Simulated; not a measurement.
**Mg2BeSeO2: what a guessed cell relaxes into**

Aim: relax a trial structure of Mg2BeSeO2 and see where it ends.

Computed with an electronic-structure code (DFT PBE, scalar-relativistic, plane waves, PAW, unless a step's input says otherwise).

### Step 1. The starting structure

The structure is orthorhombic, space group Pmmm (No. 47). Conventional cell: a = 3.496 Å, b = 3.878 Å, c = 6.674 Å, α = 90.00°, β = 90.00°, γ = 90.00°. Around Mg (site symmetry mm2) lie 4 O at 2.40 to 2.57 Å. Be (site symmetry mmm) is surrounded by 2 O at 1.75 Å. Se (site symmetry mmm) is surrounded by 2 O at 1.94 Å. O (site symmetry mmm) is surrounded by 2 Se at 1.94 Å and 4 Mg at 2.40 Å. O (site symmetry mmm) has 2 Be at 1.75 Å as nearest neighbours.

Structure file:

```cif
data_structure
_symmetry_space_group_name_H-M 'P 1'
_symmetry_Int_Tables_number 1
_cell_length_a 3.4956
_cell_length_b 3.8785
_cell_length_c 6.6743
_cell_angle_alpha 90.000
_cell_angle_beta 90.000
_cell_angle_gamma 90.000
_cell_volume 90.49
loop_
_atom_site_label
_atom_site_type_symbol
_atom_site_fract_x
_atom_site_fract_y
_atom_site_fract_z
_atom_site_occupancy
Mg1 Mg 0.00000 0.00000 0.74705 1
Mg2 Mg 0.00000 0.00000 0.25295 1
Be1 Be 0.50000 0.50000 0.00000 1
Se1 Se 0.50000 0.50000 0.50000 1
O1 O 0.50000 0.00000 0.50000 1
O2 O 0.00000 0.50000 0.00000 1
```

A structure generator made this guess: species swapped into a database cell of LiCa2NiN2 (Pmmm, No. 47), with Se on the Li sites, Mg on the Ca sites, Be on the Ni sites and O on the N sites. Lengths come from tabulated atomic sizes and are only a guess.

### Step 2. Probe: one point on a coarse mesh

input.yaml reads:

```yaml
crystal:
  lattice:
    - [3.49557353, 0.0, 0.0]
    - [0.0, 3.87846434, 0.0]
    - [0.0, 0.0, 6.674302]
  atoms:
    - { symbol: Mg, position: [0.0, 0.0, 0.74705398] }
    - { symbol: Mg, position: [0.0, 0.0, 0.25294602] }
    - { symbol: Be, position: [0.5, 0.5, 0.0] }
    - { symbol: Se, position: [0.5, 0.5, 0.5] }
    - { symbol: O, position: [0.5, 0.0, 0.5] }
    - { symbol: O, position: [0.0, 0.5, 0.0] }
basis:
  ecutwfc: 420
kpoints:
  mp_grid: { grid: [6, 4, 4] }
hamiltonian:
  xc: pbe
scf:
  occupations: { method: gaussian, width: 0.1 }
  lower_state_search: "off"
output:
  forces: true
  stress: true
  eigenvalues: true
```

Run with:

```bash
$ dft run input.yaml --threads 1 --pin off --max-ram 2560MiB --backend cpu --events-out ev --progress --plain --runs-dir out
```

The log of the run, shortened:

```text
[...]
SCF converged after 9 iterations
Free energy (F): -10543.808120 eV
[...]
E sigma→0 (E₀):  -10543.805768 eV
Entropy (-TS):   -0.004704 eV (-0.784 meV/atom)
Fermi energy:    8.047700 eV
[...]
--- Forces (eV/Å), atoms counted from 1 ---
  atom   1  Mg     0.00000000     0.00000000     0.31308243
  atom   2  Mg    -0.00000000     0.00000000    -0.31308243
  atom   3  Be     0.00000000     0.00000000     0.00000000
  atom   4  Se     0.00000000     0.00000000    -0.00000000
  atom   5  O      0.00000000     0.00000000    -0.00000000
  atom   6  O     -0.00000000     0.00000000     0.00000000
[...]
--- Stress (GPa, compression-positive) ---
      -16.320257      -0.000000       0.000000
       -0.000000      16.308828      -0.000000
        0.000000      -0.000000      -9.204381
  P = ⅓ Tr σ = -3.0719 GPa (-30.719 kbar)
--- Band table (eV; the first three rows and the last of 36) ---
[...]
```

Wall time 8.7 s (1 thread of AMD EPYC 7R43 (Zen 3), shared host); peak memory 0.43 GiB.

From the probe: pressure -3.1 GPa, largest force 0.31 eV/Å, gap on this mesh none (metal). The coarse relaxation is skipped.

### Step 3. Spin check on a coarse mesh

Changes to input.yaml since step 2:

```diff
@@ -10,4 +10,4 @@
     - { symbol: Se, position: [0.5, 0.5, 0.5] }
-    - { symbol: O, position: [0.5, 0.0, 0.5] }
-    - { symbol: O, position: [0.0, 0.5, 0.0] }
+    - { symbol: O, position: [0.5, 0.0, 0.5], spin: 1.0 }
+    - { symbol: O, position: [0.0, 0.5, 0.0], spin: 1.0 }
 basis:
@@ -25 +25,4 @@
   eigenvalues: true
+  populations: true
+magnetization:
+  spin_polarized: true
```

Run with:

```bash
$ dft run input.yaml --threads 1 --pin off --max-ram 2560MiB --backend cpu --events-out ev --progress --plain --runs-dir out
```

The log of the run, shortened:

```text
[...]
SCF converged after 18 iterations
Magnetization: -0.0000 μB (25.0000 up, 25.0000 down)
Absolute magnetization: 0.0000 μB (∫|ρ↑−ρ↓|, with the PAW one-centre terms)
Spin contamination: 0.0000 ħ² per cell (⟨S²⟩ above its minimum at these occupations)
[...]
        0.000000      -0.000000      -9.204483
  P = ⅓ Tr σ = -3.0719 GPa (-30.719 kbar)
--- Band table (eV; the first three rows and the last of 72) ---
[...]
--- Löwdin populations: 6 sites ---
  site symbol       q [e]    m [muB]
     0     Mg      8.7561    -0.0000
     1     Mg      8.7561    -0.0000
     2     Be      0.7854    -0.0000
     3     Se     16.3189     0.0000
     4      O      7.0053     0.0000
     5      O      7.2844    -0.0000
  spilling = 0.021874 (of n_electrons = 50.000000)
```

It took 31 s on 1 thread of AMD EPYC 7R43 (Zen 3), shared host; peak memory 0.49 GiB.

Per atom:

```tsv
atom	Löwdin electrons
Mg1	8.76
Mg2	8.76
Be3	0.79
Se4	16.32
O5	7.01
O6	7.28
```

The Löwdin counts miss 1.09 of the 50 electrons, which the atomic orbitals do not span, so they are no charges.

The same cell is solved with trial moments on O. The largest site moment that stays is 0.00 μB and the cell's total 0.00 μB. The workflow keeps spin only above 0.25 μB on a site, so the next run goes without spin.

(Part 1 of 3 ends here.)
